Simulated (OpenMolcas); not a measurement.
# Fe³⁺ among point charges: CASSCF and CASPT2 levels and susceptibility, part 2 of 2

Aim: the splitting of the states of Fe³⁺ in the field of 2 point charges, its lowest levels with spin-orbit coupling and its magnetic susceptibility.

OpenMolcas 26.06; ANO-RCC-VDZP, DKH2, active space 5 electrons in 5 orbitals (3d), orbitals: per spin and parity. Surroundings: 2 point charges of -1.95 e arranged as a linear pair (D∞h), 2 Å from the ion. The steps go on from the part before.

## Step 7: CASPT2: IPEA 0.25, imaginary shift 0.1 (closed shells correlated: 3s 3p)

a.inp

```
>>> COPY JOB001 $Project.JobIph
&CASPT2
Multistate=1 1
Frozen=2 3
IPEA=0.25
Imaginary=0.1
MaxIter=60
WThr=0.0 0.3 0.05
PrWF=0.5
NoMix
>>> COPY JOB002 $Project.JobIph
&CASPT2
Multistate=24 1 2 3 4 5 6 7 8 9 10 11 12 13 14 15 16 17 18 19 20 21 22
23 24
NoMult
Frozen=2 3
IPEA=0.25
Imaginary=0.1
MaxIter=60
WThr=0.0 0.3 0.05
PrWF=0.5
NoMix
>>> COPY JOB003 $Project.JobIph
&CASPT2
Multistate=75 1 2 3 4 5 6 7 8 9 10 11 12 13 14 15 16 17 18 19 20 21 22
23 24 25 26 27 28 29 30 31 32 33 34 35 36 37 38 39 40 41 42 43 44 45 46
47 48 49 50 51 52 53 54 55 56 57 58 59 60 61 62 63 64 65 66 67 68 69 70
71 72 73 74 75
NoMult
Frozen=2 3
IPEA=0.25
Imaginary=0.1
MaxIter=60
WThr=0.0 0.3 0.05
PrWF=0.5
NoMix
```

What it wrote:

```text
Orbital specifications:
      -----------------------

      Symmetry species                           1   2
                                                ag  au
      Frozen orbitals                            2   3
      Inactive orbitals                          1   3
      Active orbitals                            5   0
      Secondary orbitals                         7  13
      Deleted orbitals                           0   0
      Number of basis functions                 15  19
Type of calculation                        SS-CASPT2
      Fock operator                              state-specific
      IPEA shift                                 0.25
      Real shift                                 0.00
      Imaginary shift                            0.10
      The input orbitals will be transformed to quasi-canonical
Reference energy:       -1272.5804969416
      E2 (Non-variational):      -0.2628216011
      Shift correction:          -0.0000746489
      E2 (Variational):          -0.2628962500
      Total energy:           -1272.8433931916
      Residual norm:              0.0000000566
      Reference weight:           0.96147
      Contributions to the CASPT2 correlation energy
      Active & Virtual Only:         -0.0516079644
      One Inactive Excited:          -0.1354852844
      Two Inactive Excited:          -0.0757283522
::    CASPT2 Root  1     Total energy:  -1272.84339319
Orbital specifications:
      -----------------------

      Symmetry species                           1   2
                                                ag  au
      Frozen orbitals                            2   3
      Inactive orbitals                          1   3
      Active orbitals                            5   0
      Secondary orbitals                         7  13
      Deleted orbitals                           0   0
      Number of basis functions                 15  19
Type of calculation                        SS-CASPT2
      Fock operator                              state-specific
      IPEA shift                                 0.25
      Real shift                                 0.00
      Imaginary shift                            0.10
      The input orbitals will be transformed to quasi-canonical
Reference energy:       -1272.4210797973
      E2 (Non-variational):      -0.2756258208
      Shift correction:          -0.0000869798
      E2 (Variational):          -0.2757128006
      Total energy:           -1272.6967925979
      Residual norm:              0.0000002616
      Reference weight:           0.95848
      Contributions to the CASPT2 correlation energy
      Active & Virtual Only:         -0.0564563275
      One Inactive Excited:          -0.1430573091
      Two Inactive Excited:          -0.0761121842
Reference energy:       -1272.4210797973
      E2 (Non-variational):      -0.2756308467
      Shift correction:          -0.0000869441
      E2 (Variational):          -0.2757177909
      Total energy:           -1272.6967975882
      Residual norm:              0.0000002596
      Reference weight:           0.95848
      Contributions to the CASPT2 correlation energy
      Active & Virtual Only:         -0.0564554598
      One Inactive Excited:          -0.1430631930
      Two Inactive Excited:          -0.0761121939
::    CASPT2 Root  1     Total energy:  -1272.69679260
::    CASPT2 Root  2     Total energy:  -1272.69679759
::    CASPT2 Root  3     Total energy:  -1272.69665769
::    CASPT2 Root  4     Total energy:  -1272.69665768
::    CASPT2 Root  5     Total energy:  -1272.68755905
::    CASPT2 Root  6     Total energy:  -1272.68755905
::    CASPT2 Root  7     Total energy:  -1272.68863052
::    CASPT2 Root  8     Total energy:  -1272.68863050
::    CASPT2 Root  9     Total energy:  -1272.68340195
::    CASPT2 Root 10     Total energy:  -1272.69003500
::    CASPT2 Root 11     Total energy:  -1272.69003500
::    CASPT2 Root 12     Total energy:  -1272.67398935
::    CASPT2 Root 13     Total energy:  -1272.66317145
::    CASPT2 Root 14     Total energy:  -1272.66315713
::    CASPT2 Root 15     Total energy:  -1272.65645127
::    CASPT2 Root 16     Total energy:  -1272.63788149
::    CASPT2 Root 17     Total energy:  -1272.63788149
::    CASPT2 Root 18     Total energy:  -1272.58472942
::    CASPT2 Root 19     Total energy:  -1272.57425102
::    CASPT2 Root 20     Total energy:  -1272.57425102
::    CASPT2 Root 21     Total energy:  -1272.57433168
::    CASPT2 Root 22     Total energy:  -1272.57433168
::    CASPT2 Root 23     Total energy:  -1272.55481785
::    CASPT2 Root 24     Total energy:  -1272.55480346
Orbital specifications:
      -----------------------

      Symmetry species                           1   2
                                                ag  au
      Frozen orbitals                            2   3
      Inactive orbitals                          1   3
      Active orbitals                            5   0
      Secondary orbitals                         7  13
      Deleted orbitals                           0   0
      Number of basis functions                 15  19
Type of calculation                        SS-CASPT2
      Fock operator                              state-specific
      IPEA shift                                 0.25
      Real shift                                 0.00
      Imaginary shift                            0.10
      The input orbitals will be transformed to quasi-canonical
Reference energy:       -1272.3450601969
      E2 (Non-variational):      -0.2748103675
      Shift correction:          -0.0000982331
      E2 (Variational):          -0.2749086006
      Total energy:           -1272.6199687975
      Residual norm:              0.0000001944
      Reference weight:           0.95805
      Contributions to the CASPT2 correlation energy
      Active & Virtual Only:         -0.0535802195
      One Inactive Excited:          -0.1525671775
      Two Inactive Excited:          -0.0686629705
Reference energy:       -1272.3448617549
      E2 (Non-variational):      -0.2753401379
      Shift correction:          -0.0000883160
      E2 (Variational):          -0.2754284539
      Total energy:           -1272.6202902088
      Residual norm:              0.0000001923
      Reference weight:           0.95840
      Contributions to the CASPT2 correlation energy
      Active & Virtual Only:         -0.0537970427
      One Inactive Excited:          -0.1519825945
      Two Inactive Excited:          -0.0695605006
::    CASPT2 Root  1     Total energy:  -1272.61996880
::    CASPT2 Root  2     Total energy:  -1272.62029021
::    CASPT2 Root  3     Total energy:  -1272.62028888
::    CASPT2 Root  4     Total energy:  -1272.62001422
::    CASPT2 Root  5     Total energy:  -1272.62001422
::    CASPT2 Root  6     Total energy:  -1272.61871925
::    CASPT2 Root  7     Total energy:  -1272.61871588
::    CASPT2 Root  8     Total energy:  -1272.61834022
::    CASPT2 Root  9     Total energy:  -1272.61834084
::    CASPT2 Root 10     Total energy:  -1272.61742133
::    CASPT2 Root 11     Total energy:  -1272.61742127
::    CASPT2 Root 12     Total energy:  -1272.61564474
::    CASPT2 Root 13     Total energy:  -1272.61564474
::    CASPT2 Root 14     Total energy:  -1272.61058882
::    CASPT2 Root 15     Total energy:  -1272.61057072
::    CASPT2 Root 16     Total energy:  -1272.60978390
::    CASPT2 Root 17     Total energy:  -1272.60978390
::    CASPT2 Root 18     Total energy:  -1272.60273885
::    CASPT2 Root 19     Total energy:  -1272.60273957
::    CASPT2 Root 20     Total energy:  -1272.60722913
::    CASPT2 Root 21     Total energy:  -1272.60192123
::    CASPT2 Root 22     Total energy:  -1272.59707219
::    CASPT2 Root 23     Total energy:  -1272.59707219
::    CASPT2 Root 24     Total energy:  -1272.59365027
::    CASPT2 Root 25     Total energy:  -1272.59365141
::    CASPT2 Root 26     Total energy:  -1272.59178709
::    CASPT2 Root 27     Total energy:  -1272.59178703
::    CASPT2 Root 28     Total energy:  -1272.59037703
::    CASPT2 Root 29     Total energy:  -1272.59038108
::    CASPT2 Root 30     Total energy:  -1272.58497832
```

This run: 7.2 s of run time, 1 thread, shared host.

SS-CASPT2: lowest energy less the reference's lowest, -0.2629 hartree; reference weights 0.950 to 0.961.

States without spin-orbit coupling:

```tsv
state	degeneracy	E (cm-1)	free-ion L (%)
6Sigma	1	0	S (100)
4Delta	2	32175	G (86)
4Phi	2	32205	G (93)
4Pi	2	33658	P (57)
4Gamma	2	33966	G (100)
4Pi	2	34202	G (96)
4Sigma	1	35114	G (100)
4Sigma	1	37180	P (100)
4Delta	2	39556	D (82)
4Sigma	1	41029	D (100)
4Pi	2	45105	D (53)
2Gamma	2	48966	I (89)
2Pi	2	49026	I (96)
2Sigma	1	49036	I (96)
2Delta	2	49311	I (97)
2Phi	2	49393	I (94)
2H	2	49595	I (93)
2I	2	49985	I (100)
2Delta	2	51097	D (60)
2Pi	2	51271	D (53)
2Sigma	1	51832	F (82)
2Phi	2	52817	F (94)
2Sigma	1	52997	D (95)
2Pi	2	54061	H (43)
```

With spin-orbit coupling:

```csv
E (cm-1),Degeneracy,2S+1,g
0,2,6,0.00 0.00 10.01
1,2,6,0.00 0.00 6.01
1,2,6,2.00 6.01 6.01
31890,2,4,0.00 0.00 9.64
31960,2,4,0.00 0.00 5.59
32090,2,4,0.00 0.00 12.00
32110,2,4,0.00 0.00 1.43
32210,2,4,0.00 0.00 8.35
32310,2,4,0.00 0.00 4.50
32370,2,4,0.00 0.00 1.97
32400,2,4,0.00 0.00 0.64
33100,2,4,0.00 0.00 7.89
33460,2,4,0.00 0.00 3.92
33820,2,4,0.01 0.24 0.24
33950,2,4,0.00 0.00 2.01
33970,2,4,0.00 0.00 14.00
33980,2,4,0.00 0.00 6.01
33990,2,4,0.00 0.00 10.01
34100,2,4,0.00 0.00 8.00
34150,2,4,0.00 0.00 4.00
34180,2,4,0.68 0.68 3.91
34230,2,4,0.11 0.77 0.77
34340,2,4,0.71 0.71 3.95
35110,2,4,2.00 3.71 3.71
```

Powder χT (cm³ K/mol): 4.37 at 2 K, 4.38 at 5 K, 4.38 at 10 K, 4.39 at 20 K, 4.39 at 50 K, 4.39 at 100 K, 4.39 at 150 K, 4.39 at 200 K, 4.39 at 250 K, 4.39 at 300 K.

## Step 8: The methods side by side

A. CASSCF
B. SS-CASPT2, IPEA 0.25, imaginary shift 0.1 (closed shells correlated: 3s 3p)

```tsv
method	ground state	first gap with spin-orbit (cm-1)	χT at 300 K
A	6Sigma	0.6	4.39
B	6Sigma	0.6	4.39
```

## Step 9: Results

The summary covers parts 1 to 2.

| quantity | value |
| --- | --- |
| method | SS-CASPT2, IPEA 0.25, imaginary shift 0.1 (closed shells correlated: 3s 3p) |
| spin-free ground state | 6Sigma, 1-fold in its orbital part |
| lowest level | 2-fold, g = 0.00, 0.00, 10.01 |
| next level | 0.6 cm⁻¹ |
| χT at 300 K | 4.39 cm³ K/mol |
| effective moment at 300 K | 5.92 μB |

Cost by method:

```tsv
method	time of its own steps	time with the reference
A. CASSCF	25 s	25 s
B. SS-CASPT2, IPEA 0.25, imaginary shift 0.1, +3s 3p	7.2 s	32 s
```

Times are of one thread on a shared host.

The spin-free ground state (6Sigma) comes to 100 % from free-ion S terms and keeps the highest spin of the shell. χT at 300 K is 4.39, against 4.39 cm³ K/mol for the spin alone, as a half-filled shell (L = 0) has no orbital moment. An active space of the d shell alone favours high spin; real ions in strong fields can be low spin. CASPT2 does not keep the components of a term degenerate, and the means are used. The field of point charges can differ much from that of real complexes. With metal d orbitals alone active, the gaps between spin states are rough; where two lie within a few thousand cm-1, their order is open. This is an electrostatic model: the charges have no orbitals.

Of two timed runs behind this, the shorter needed 7.2 s of wall time and the longer 25 s, on one thread (processor not recorded). Launch command: `OMP_NUM_THREADS=1 MOLCAS_MEM=1689 MOLCAS_PROJECT=a pymolcas a.inp > a.log`.
